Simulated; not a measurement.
# Co3W: scans of the energy surface, part 2 of 4

This session takes Co3W and sets out to relax the cell and disturb the structure and relax it again.

DFT PBEsol, scalar-relativistic, plane waves, PAW.

### Step 4. The relaxation

input.yaml reads:

```yaml
crystal:
  lattice:
    - [5.0478307443, 0.0, 0.0]
    - [-2.5239153721, 4.3715496585, 0.0]
    - [0.0, 0.0, 4.0425095146]
  atoms:
    - { symbol: Co, position: [0.8382840888, 0.6765681776, 0.25], spin: 0.37 }
    - { symbol: Co, position: [0.1617159112, 0.8382840888, 0.75], spin: 0.37 }
    - { symbol: Co, position: [0.3234318224, 0.1617159112, 0.25], spin: 0.37 }
    - { symbol: Co, position: [0.1617159112, 0.3234318224, 0.75], spin: 0.37 }
    - { symbol: Co, position: [0.8382840888, 0.1617159112, 0.25], spin: 0.37 }
    - { symbol: Co, position: [0.6765681776, 0.8382840888, 0.75], spin: 0.37 }
    - { symbol: W, position: [0.3333333333, 0.6666666667, 0.25], spin: -0.11 }
    - { symbol: W, position: [0.6666666667, 0.3333333333, 0.75], spin: -0.11 }
basis:
  ecutwfc: 420
kpoints:
  mp_grid: { grid: [12, 12, 10] }
hamiltonian:
  xc: pbesol
scf:
  occupations: { method: gaussian, width: 0.1 }
output:
  forces: true
  stress: true
  eigenvalues: true
  populations: true
  write_density: true
  write_potential: true
  elf: true
  volumetric_format: npy
magnetization:
  spin_polarized: true
relax:
  adjacent_minimum: "off"
  f_tol: 0.005
  max_steps: 80
  cell: { stress_tol: 0.05 }
```

The run is started by

```console
dft run input.yaml --threads 2 --pin off --max-ram 5120MiB --backend cpu --events-out ev --progress --plain --runs-dir out
```

Log:

```text
Warning: RAYON_NUM_THREADS=2 ignored (pool sized by the plan → 2); use --threads N
Engine: dft, x86_64-unknown-linux-gnu
Pseudopotentials: kind: paw
Pseudopotential: Co, paw, valence charge 17, recommended cutoff 420 eV (normal), Co.paw
Pseudopotential: W, paw, valence charge 14, recommended cutoff 420 eV (normal), W.paw
Functional definition: PBEsol
  exchange = pbesol_x
  correlation = pbesol_c
Crystal: 8 atoms, lattice volume = 89.205 Å³
Basis set: ecut = 420 eV, 1723 PW (Γ), exchange–correlation on 72×72×60 points (8 copies of the dense FFT grid, shifted against one another)
Bands: 80, of which v1, the nominal top of the filled ones, is band 65 counted from 1 (64 counted from 0)
Symmetry: 24 space group operations
Space group: P63/mmc (ITA 194), of the structure as read, at distance tolerance 4.5e-5 Å
Magnetic group: BNS 194.263 (UNI 1493), of the structure as read, at distance tolerance 4.5e-5 Å
k-points: 114 of 1440
Non-local potential: Co, projectors of the file, l = 0: 3, l = 1: 2, l = 2: 3, l = 3: 1
Non-local potential: W, projectors of the file, l = 0: 3, l = 1: 2, l = 2: 2, l = 3: 1
PAW form: soft (Blöchl's): semilocal exchange-correlation on the pseudo side does not see the compensation charge
PAW frozen core: Co, regenerated for the run's functional, and the local potential with it (the file was generated under x = pbe(κ = 0.804, μ = 0.2195149727645171), c = pbe(β = 0.06672455060314922))
PAW frozen core: W, regenerated for the run's functional, and the local potential with it (the file was generated under x = pbe(κ = 0.804, μ = 0.2195149727645171), c = pbe(β = 0.06672455060314922))
PAW one-centre angular grid: Co, 590 points (default); XC on 64 Gauss nodes
PAW one-centre angular grid: W, 590 points (default); XC on 64 Gauss nodes
Initial density: superposition of atomic densities (chi_scale 0.1, normalization cell)
Starting moments: Σ|m| = 2.44 μB on 8 of 8 sites
Initial wavefunctions: pseudopotential atomic-orbital guess
Functional: x = pbesol(κ = 0.804, μ = 0.12345679012345678), c = pbesol(β = 0.046)
SCF iter   1: F=—  HF=-51070.383811 eV  |F-HF|=—  |Δ(HF+E_count)|=         —  Δρ=7.60e-2 (↑7.60e-2 ↓7.30e-2)  dr2=1.10e1  dr2_m=2.29e-2  M=1.476 μB ∫|m|=2.086 μB  β_m=0.30  ethr=3.10e-3  ⟨swp⟩=5.3  Hψ=53979  notcnv=0  defer=101
Mixer restart at iter 1: flushing history
preconditioner: auto → Kerker (q_TF=auto, 2.905 Å⁻¹)  [metal: Δε(μ)=0.005 eV  Ē_g=5.691 eV  σ=0.100 eV  W_gap=0.03  n_scr=32 (ndim 8)  ℏωp=31.9 eV  f_vac=0.000  D(μ)=6.56/eV (n_scr^D=70)]
spin=Collinear: Kerker preconditioning applied to the charge; magnetization (m = ρ↑ − ρ↓) channel mixes plain (no charge-response kernel on spin).
SCF iter   2: F=—  HF=-51066.255285 eV  |F-HF|=—  |Δ(HF+E_count)|=    4.13e0  Δρ=2.55e-2 (↑2.28e-2 ↓2.55e-2)  dr2=2.07e0  dr2_m=1.12e-2  M=1.494 μB ∫|m|=2.171 μB  β_m=0.34  ethr=3.10e-3  ⟨swp⟩=2.0  Hψ=29676  notcnv=0  defer=1354
SCF iter   3: F=—  HF=-51068.501370 eV  |F-HF|=—  |Δ(HF+E_count)|=    2.25e0  Δρ=1.96e-2 (↑1.86e-2 ↓1.96e-2)  dr2=1.83e0  dr2_m=5.59e-3  M=1.503 μB ∫|m|=2.197 μB  β_m=0.67  ethr=1.59e-3  ⟨swp⟩=2.0  Hψ=20371  notcnv=0  defer=1351
SCF iter   4: F=—  HF=-51072.205469 eV  |F-HF|=—  |Δ(HF+E_count)|=    3.70e0  Δρ=1.89e-2 (↑1.89e-2 ↓1.72e-2)  dr2=1.36e0  dr2_m=8.47e-4  M=1.517 μB ∫|m|=2.241 μB  β_m=0.83  ethr=1.41e-3  ⟨swp⟩=3.0  Hψ=30672  notcnv=0  defer=1351
SCF iter   5: F=—  HF=-51072.119118 eV  |F-HF|=—  |Δ(HF+E_count)|=   8.64e-2  Δρ=1.17e-2 (↑1.17e-2 ↓1.10e-2)  dr2=2.79e-1  dr2_m=1.49e-4  M=1.492 μB ∫|m|=2.232 μB  β_m=0.92  ethr=1.04e-3  ⟨swp⟩=2.7  Hψ=30705  notcnv=0  defer=1298
SCF iter   6: F=—  HF=-51072.190454 eV  |F-HF|=—  |Δ(HF+E_count)|=         —  Δρ=3.79e-3 (↑3.50e-3 ↓3.79e-3)  dr2=3.18e-2  dr2_m=2.11e-5  M=1.498 μB ∫|m|=2.251 μB  β_m=0.92  ethr=2.15e-4  ⟨swp⟩=2.0  Hψ=26415  notcnv=0  defer=1298
Mixer restart at iter 6: flushing history
SCF iter   7: F=—  HF=-51072.205658 eV  |F-HF|=—  |Δ(HF+E_count)|=   1.52e-2  Δρ=4.05e-3 (↑4.05e-3 ↓2.59e-3)  dr2=1.61e-2  dr2_m=5.20e-4  M=1.523 μB ∫|m|=2.289 μB  β_m=0.72  ethr=2.44e-5  ⟨swp⟩=2.0  Hψ=35182  notcnv=0  defer=1298
SCF iter   8: F=—  HF=-51072.197933 eV  |F-HF|=—  |Δ(HF+E_count)|=   7.72e-3  Δρ=9.27e-4 (↑6.49e-4 ↓9.27e-4)  dr2=3.71e-3  dr2_m=2.41e-5  M=1.512 μB ∫|m|=2.275 μB  β_m=0.81  ethr=1.24e-5  ⟨swp⟩=2.0  Hψ=32939  notcnv=0  defer=1287
SCF iter   9: F=—  HF=-51072.197225 eV  |F-HF|=—  |Δ(HF+E_count)|=   7.08e-4  Δρ=8.17e-4 (↑8.17e-4 ↓3.95e-4)  dr2=8.29e-4  dr2_m=3.95e-5  M=1.521 μB ∫|m|=2.289 μB  β_m=0.90  ethr=2.86e-6  ⟨swp⟩=2.0  Hψ=25672  notcnv=0  defer=1280
SCF iter  10: F=—  HF=-51072.197425 eV  |F-HF|=—  |Δ(HF+E_count)|=   1.99e-4  Δρ=6.82e-4 (↑6.82e-4 ↓3.85e-4)  dr2=5.92e-4  dr2_m=1.96e-5  M=1.523 μB ∫|m|=2.293 μB  β_m=0.95  ethr=6.38e-7  ⟨swp⟩=1.0  Hψ=18300  notcnv=0  defer=1280
SCF iter  11: F=—  HF=-51072.197456 eV  |F-HF|=—  |Δ(HF+E_count)|=   3.17e-5  Δρ=2.57e-4 (↑2.57e-4 ↓1.10e-4)  dr2=8.28e-5  dr2_m=4.87e-6  M=1.524 μB ∫|m|=2.296 μB  β_m=0.98  ethr=4.55e-7  ⟨swp⟩=2.0  Hψ=23562  notcnv=0  defer=1281
SCF iter  12: F=—  HF=-51072.197457 eV  |F-HF|=—  |Δ(HF+E_count)|=   9.65e-7  Δρ=5.04e-5 (↑5.04e-5 ↓1.63e-5)  dr2=2.17e-6  dr2_m=2.65e-7  M=1.525 μB ∫|m|=2.298 μB  β_m=0.94  ethr=6.37e-8  ⟨swp⟩=2.0  Hψ=25172  notcnv=0  defer=1281
SCF iter  13: F=—  HF=-51072.197457 eV  |F-HF|=—  |Δ(HF+E_count)|=   1.58e-7  Δρ=1.09e-5 (↑1.02e-5 ↓1.09e-5)  dr2=6.84e-7  dr2_m=2.43e-10  M=1.526 μB ∫|m|=2.299 μB  β_m=0.97  ethr=1.67e-9  ⟨swp⟩=2.0  Hψ=33069  notcnv=0  defer=1281
SCF iter  14: F=—  HF=-51072.197457 eV  |F-HF|=—  |Δ(HF+E_count)|=   1.64e-7  Δρ=6.37e-6 (↑5.96e-6 ↓6.37e-6)  dr2=1.71e-7  dr2_m=4.12e-11  M=1.526 μB ∫|m|=2.299 μB  β_m=0.99  ethr=5.26e-10  ⟨swp⟩=2.0  Hψ=24642  notcnv=0  defer=1281
SCF iter  15: F=—  HF=-51072.197457 eV  |F-HF|=—  |Δ(HF+E_count)|=   4.29e-9  Δρ=8.77e-7 (↑8.77e-7 ↓7.29e-7)  dr2=2.58e-9  dr2_m=5.78e-12  M=1.526 μB ∫|m|=2.299 μB  β_m=0.99  ethr=1.32e-10  ⟨swp⟩=2.0  Hψ=25099  notcnv=0  defer=1281
SCF iter  16: F=-51072.197457 eV  HF=-51072.197457 eV  |F-HF|=2.23e-9  |Δ(HF+E_count)|=  2.91e-11  Δρ=8.58e-7 (↑8.58e-7 ↓7.65e-7)  dr2=2.44e-9  dr2_m=2.25e-12  M=1.526 μB ∫|m|=2.299 μB  ethr=1.98e-12  ⟨swp⟩=11.9  Hψ=105613  notcnv=0
SCF 1 converged in 16 iterations: F = -51072.197457 eV  dr2 = 2.44e-9
relax step   1: F+E_penalty+E_count = -51072.19745717 eV  Δ(F+E_penalty+E_count) = +0.000e0 eV  max|allowed force component| = 7.082e-3 eV/Å  Δτ_max = 0.0000 Å  P = -0.067 GPa  Ω = 89.205 Å³  (16 SCF iters, dr2 threshold 1.00e-7 eV, accepted)
[... 13 lines left out ...]
relax step   2: F+E_penalty+E_count = -51072.19756604 eV  Δ(F+E_penalty+E_count) = -1.089e-4 eV  max|allowed force component| = 2.732e-3 eV/Å  Δτ_max = 0.0003 Å  P = +0.015 GPa  Ω = 89.182 Å³  energy of the carried Pulay correction = +2.342e-5 eV  (6 SCF iters, dr2 threshold 1.13e-7 eV, accepted)
[... 10 lines left out ...]
relax step   3: F+E_penalty+E_count = -51072.19756888 eV  Δ(F+E_penalty+E_count) = -2.831e-6 eV  max|allowed force component| = 5.057e-4 eV/Å  Δτ_max = 0.0001 Å  P = -0.004 GPa  Ω = 89.188 Å³  energy of the carried Pulay correction = +1.788e-5 eV  (6 SCF iters, dr2 threshold 2.33e-8 eV, accepted)
[... 12 lines left out ...]
relax step   4: F+E_penalty+E_count = -51072.19753938 eV  Δ(F+E_penalty+E_count) = +2.950e-5 eV  max|allowed force component| = 4.739e-4 eV/Å  Δτ_max = 0.0000 Å  P = -0.004 GPa  Ω = 89.188 Å³  stress off target by 5.38e-3 GPa  SCF on the basis re-selected at this cell (its energy is not comparable with the rows above)  (9 SCF iters)
basis re-selected at this cell: Δ(F+E_penalty+E_count) = +2.950e-5 eV, ΔP = +0.000 GPa vs the last step (what re-selecting the basis moved, of the pressure what is left beyond the Pulay correction that the steps carried, after the strain that the cell walked since its last selection, with what the two solves' SCF thresholds leave and, on support functions, any second-order correction that the steps lacked; it is no measure of the basis error at this ecutwfc). This SCF's stress stands 5.38e-3 GPa from its target on what of the cell is left free (relax.cell.stress_tol is 5.00e-2 GPa) and its largest allowed force component is 4.74e-4 eV/Å (relax.f_tol is 5.00e-3 eV/Å): within both
SCF converged after 9 iterations
Magnetization: 1.5297 μB (65.7649 up, 64.2351 down)
Absolute magnetization: 2.3058 μB (∫|ρ↑−ρ↓|, with the PAW one-centre terms)
Spin contamination: 0.0324 ħ² per cell (⟨S²⟩ above its minimum at these occupations)
Per-site moments (μB) at R_I (Å): [(0.3172688545977432, 1.0100431842004085), (0.3172688545977432, 1.0100431842004085), (0.3172688545977438, 1.010043184200408), (0.3172688545977433, 1.0100431842004085), (0.31726885459774384, 1.010043184200408), (0.31726885459774334, 1.0100431842004085), (-0.09735465876137732, 1.038569416651774), (-0.09735465876137696, 1.0385694166517743)]
Free energy (F): -51072.197539 eV
Harris-Foulkes:  -51072.197539 eV  (|F-HF|=1.46e-11)
Internal energy: -51072.168507 eV  (E = F + TS)
E sigma→0 (E₀):  -51072.183023 eV
Entropy (-TS):   -0.029032 eV (-3.629 meV/atom)
Fermi energy:    21.713300 eV
--- Per-component energies (eV) ---
  E_band       = -1346.558489
  E_kinetic    = 3649.954326
  E_local      = -18207.002863  (includes V_loc(G=0)·N_el)
  E_nonlocal   = 2729.258787
  E_hartree    = 7686.539734
  E_xc         = -1486.568407
  E_vxc        = -1717.244246  (∫ρ·V_xc dr)
  E_paw        = -25764.490381  (= ΣΔE_a)
  E_vpaw       = -3174.604821  (= ΣTr[D̂ρ^β])
  E_aug_tail   = 0.000253  (compensation charges beyond the density's cutoff)
  E_ewald      = -19681.434056
  E_core_change = 1.574100  (= ΣΔE_core)
  E_smearing   = -0.029032  (= −TS)
  E_closure    = 0.000000  (closes the sum)
  Σ components = -51072.197539   (vs F -51072.197539, Δ=0.00e0)
--- Forces (eV/Å), atoms counted from 1 ---
  atom   1  Co    -0.00000000    -0.00047390     0.00000000
  atom   2  Co     0.00041041    -0.00023695    -0.00000000
  atom   3  Co     0.00041041     0.00023695     0.00000000
  atom   4  Co     0.00000000     0.00047390    -0.00000000
  atom   5  Co    -0.00041041     0.00023695     0.00000000
  atom   6  Co    -0.00041041    -0.00023695    -0.00000000
  atom   7  W      0.00000000    -0.00000000    -0.00000000
  atom   8  W     -0.00000000     0.00000000     0.00000000
  max |Σ_I F_I| component: 4.62e-17 eV/Å
--- Stress (GPa, compression-positive) ---
       -0.003633       0.000000       0.000000
        0.000000      -0.003633       0.000000
        0.000000       0.000000      -0.005379
  P = ⅓ Tr σ = -0.0042 GPa (-0.042 kbar)
--- Band table (eV; the first three rows and the last of 228) ---
  k-point 0 ↑: bands = ["-73.2404", "-73.2042", "-73.2042", "-73.1981", "-73.1836", "-73.1836", "-52.3740", "-52.3693", "-36.7727", "-36.7431", "-36.7183", "-36.7183", "-36.6912", "-36.6912", "-36.6879", "-36.6832", "-36.6832", "-36.6454", "-36.5626", "-36.5626", "-36.5614", "-36.5237", "-36.5137", "-36.5137", "-36.5090", "-36.5090", "-16.6745", "-16.6745", "-16.6222", "-16.6222", "-16.6191", "-16.5688", "12.0940", "15.9976", "16.5046", "16.5046", "16.5257", "16.5257", "16.8013", "16.8013", "17.0055", "17.1000", "17.7831", "19.1019", "19.2993", "19.5777", "19.5777", "19.6720", "19.6720", "19.6878", "19.6878", "19.7027", "19.7027", "19.8440", "20.1034", "20.1383", "20.1383", "20.1573", "20.1573", "20.5718", "20.5769", "20.5769", "21.6067", "21.7412", "21.7730", "21.9547", "22.8481", "22.8481", "23.0437", "23.0437", "23.2270", "23.2270", "23.8984", "23.8984", "25.6757", "25.6757", "26.3540", "26.9657", "27.3786", "27.3786"]
[... 3 lines left out ...]
--- Relaxed structure (3 steps of the walk, 3 accepted, 1 SCFs on fresh bases) ---
  F+E_penalty+E_count = -51072.19753938 eV   max|allowed force component| = 4.739e-4 eV/Å   (the final SCF, on the basis selected at the relaxed cell)
  cell:  # Å, volume = 89.1876 Å³
    - [5.04572061859716, -2.885548581154018e-11, -1.1819786970771426e-31]
    - [-2.522860309273591, 4.369722236118501, 1.7657635624220805e-20]
    - [-1.2197172314162054e-33, 1.632857123712784e-20, 4.045081837786546]
  atoms:
    - { symbol: Co, position: [0.8382398523063488, 0.6764797046126972, 0.25] }
    - { symbol: Co, position: [0.16176014769365132, 0.8382398523063486, 0.75] }
    - { symbol: Co, position: [0.32352029538730276, 0.16176014769365135, 0.25] }
    - { symbol: Co, position: [0.16176014769365135, 0.32352029538730265, 0.75] }
    - { symbol: Co, position: [0.8382398523063488, 0.16176014769365132, 0.25] }
    - { symbol: Co, position: [0.6764797046126974, 0.8382398523063486, 0.75] }
    - { symbol: W, position: [0.33333333333333326, 0.6666666666666666, 0.25] }
    - { symbol: W, position: [0.6666666666666669, 0.33333333333333326, 0.75] }
--- Löwdin populations: 8 sites ---
  site symbol       q [e]    m [muB]
     0     Co     16.7715     0.3192
     1     Co     16.7715     0.3192
     2     Co     16.7715     0.3192
     3     Co     16.7715     0.3192
     4     Co     16.7715     0.3192
     5     Co     16.7715     0.3192
     6      W     13.9420    -0.1573
     7      W     13.9420    -0.1573
  spilling = 0.011437 (of n_electrons = 130.000000)
```

It took 2.4 min on 2 threads of Intel Xeon 6975P-C (Granite Rapids), shared host; peak memory 1.4 GiB.

Step by step:

| step | energy from step 1 (eV/cell) | largest force component (eV/Å) | pressure (GPa) | volume (Å³) |
| --- | --- | --- | --- | --- |
| 1 | 0.0000 | 0.0071 | -0.07 | 89.21 |
| 2 | -0.0001 | 0.0027 | 0.01 | 89.18 |
| 3 | -0.0001 | 0.0005 | 0.00 | 89.19 |
| 4 | -0.0001 | 0.0005 | 0.00 | 89.19 |

Step 1 is the start. Step 4 repeats the geometry before it on a plane-wave basis chosen anew for that cell, so its energy need not be comparable with the rows above.

|  | before | after | change |
| --- | --- | --- | --- |
| a (Å) | 5.048 | 5.046 | 0.0 % |
| b (Å) | 5.048 | 5.046 | 0.0 % |
| c (Å) | 4.043 | 4.045 | +0.1 % |
| volume (Å³/atom) | 11.15 | 11.15 | 0.0 % |
| shortest distance (Å) | 2.449 | 2.449 | 0.0 % |
| space group (0.01 Å) | P6_3/mmc | P6_3/mmc | same |

Forces and stress were held to the start's 24 operations: a distortion of lower symmetry was not tested.

By site:

| atom | moment in the atom's sphere (μB) | Löwdin electrons |
| --- | --- | --- |
| Co1 | 0.32 | 16.77 |
| Co2 | 0.32 | 16.77 |
| Co3 | 0.32 | 16.77 |
| Co4 | 0.32 | 16.77 |
| Co5 | 0.32 | 16.77 |
| Co6 | 0.32 | 16.77 |
| W7 | -0.10 | 13.94 |
| W8 | -0.10 | 13.94 |

The Löwdin counts miss 1.49 of the 130 electrons, which the atomic orbitals do not span, so they are no charges.

Density in a lattice plane of the grid's cell (edges 5.05 and 5.05 Å, at 0.250 of the third edge), which holds Co and W.

Ten even steps from ' ' (0.29 e/Å³) to '@' (46.80 e/Å³):
```
                                                
                                                
                                                
                                          ....  
                  ....                ..--==::..
              ..    ..              ..==%%##--..
            ..    ..                --##%%++..  
            ......                  ::----..    
                                      ..        
                                                
                                                
                                                
                                                
                                                
              ..::::..                  ::--::..
            ..==##**::              ..--####--..
          ..==%%@@++..              ::##@@**::  
          ..--++==..                ::++==::    
            ....                    ......      
                                                
```
Columns run along the first of these edges and rows up along the second, over one cell in 24 and 20 even steps from the bottom left corner. Atoms in the plane (fractional): Co at (0.84, 0.68), Co at (0.32, 0.16), Co at (0.84, 0.16), W at (0.33, 0.67).

ELF in the same plane.

Values, 12 rows by 12 columns:
```
0.22 0.29 0.24 0.26 0.28 0.23 0.23 0.28 0.27 0.24 0.28 0.23
0.19 0.24 0.36 0.26 0.44 0.60 0.44 0.23 0.36 0.25 0.21 0.29
0.25 0.26 0.26 0.56 0.58 0.63 0.59 0.23 0.27 0.30 0.76 0.78
0.22 0.28 0.44 0.58 0.07 0.61 0.44 0.28 0.24 0.71 0.98 0.71
0.28 0.23 0.60 0.63 0.61 0.60 0.22 0.28 0.23 0.64 0.64 0.24
0.37 0.23 0.44 0.59 0.44 0.22 0.36 0.26 0.15 0.18 0.16 0.26
0.28 0.28 0.23 0.23 0.28 0.28 0.26 0.31 0.23 0.23 0.30 0.26
0.22 0.27 0.36 0.27 0.24 0.23 0.15 0.23 0.34 0.24 0.17 0.23
0.25 0.24 0.25 0.30 0.71 0.64 0.18 0.23 0.24 0.22 0.64 0.72
0.19 0.28 0.21 0.76 0.98 0.64 0.16 0.30 0.17 0.64 0.97 0.77
0.22 0.23 0.29 0.78 0.71 0.24 0.26 0.26 0.23 0.72 0.77 0.29
0.35 0.22 0.19 0.25 0.22 0.28 0.37 0.28 0.22 0.25 0.19 0.22
```
Columns run along the first of these edges and rows up along the second, over one cell in 12 and 12 even steps from the bottom left corner. Atoms in the plane (fractional): Co at (0.84, 0.68), Co at (0.32, 0.16), Co at (0.84, 0.16), W at (0.33, 0.67).

Both are smooth fields of the valence electrons: close to the nuclei they are not physical.

Spin density (up less down) in a lattice plane of the grid's cell (edges 5.05 and 5.05 Å, at 0.250 of the third edge), which holds Co and W.

Values in e/Å³, 12 rows by 12 columns:
```
 0.00  0.00  0.00  0.00 -0.01 -0.01 -0.01 -0.01  0.00  0.00  0.00  0.00
 0.03  0.00 -0.01 -0.01 -0.02 -0.02 -0.02 -0.01 -0.01  0.00  0.04  0.06
 0.03  0.00 -0.01 -0.02 -0.02 -0.02 -0.02 -0.01  0.00  0.04  0.38  0.32
 0.00 -0.01 -0.02 -0.02 -0.02 -0.02 -0.02 -0.01  0.00  0.23  1.09  0.21
 0.00 -0.01 -0.02 -0.02 -0.02 -0.02 -0.01  0.00  0.04  0.21  0.24  0.04
-0.01 -0.01 -0.02 -0.02 -0.02 -0.01 -0.01  0.00  0.02  0.04  0.02  0.00
 0.00 -0.01 -0.01 -0.01 -0.01  0.00  0.00  0.00  0.00  0.00  0.00  0.00
 0.00  0.00 -0.01  0.00  0.00  0.04  0.02  0.00  0.00  0.00  0.02  0.03
 0.03  0.00  0.00  0.04  0.23  0.21  0.04  0.00  0.00  0.04  0.26  0.19
 0.03  0.00  0.04  0.38  1.09  0.24  0.02  0.00  0.02  0.26  1.11  0.35
 0.00  0.00  0.06  0.32  0.21  0.04  0.00  0.00  0.03  0.19  0.35  0.06
-0.01  0.00  0.03  0.03  0.00  0.00 -0.01  0.00  0.00  0.03  0.03  0.00
```
Columns run along the first of these edges and rows up along the second, over one cell in 12 and 12 even steps from the bottom left corner. Atoms in the plane (fractional): Co at (0.84, 0.68), Co at (0.32, 0.16), Co at (0.84, 0.16), W at (0.33, 0.67).

[end of part 2 of 4]
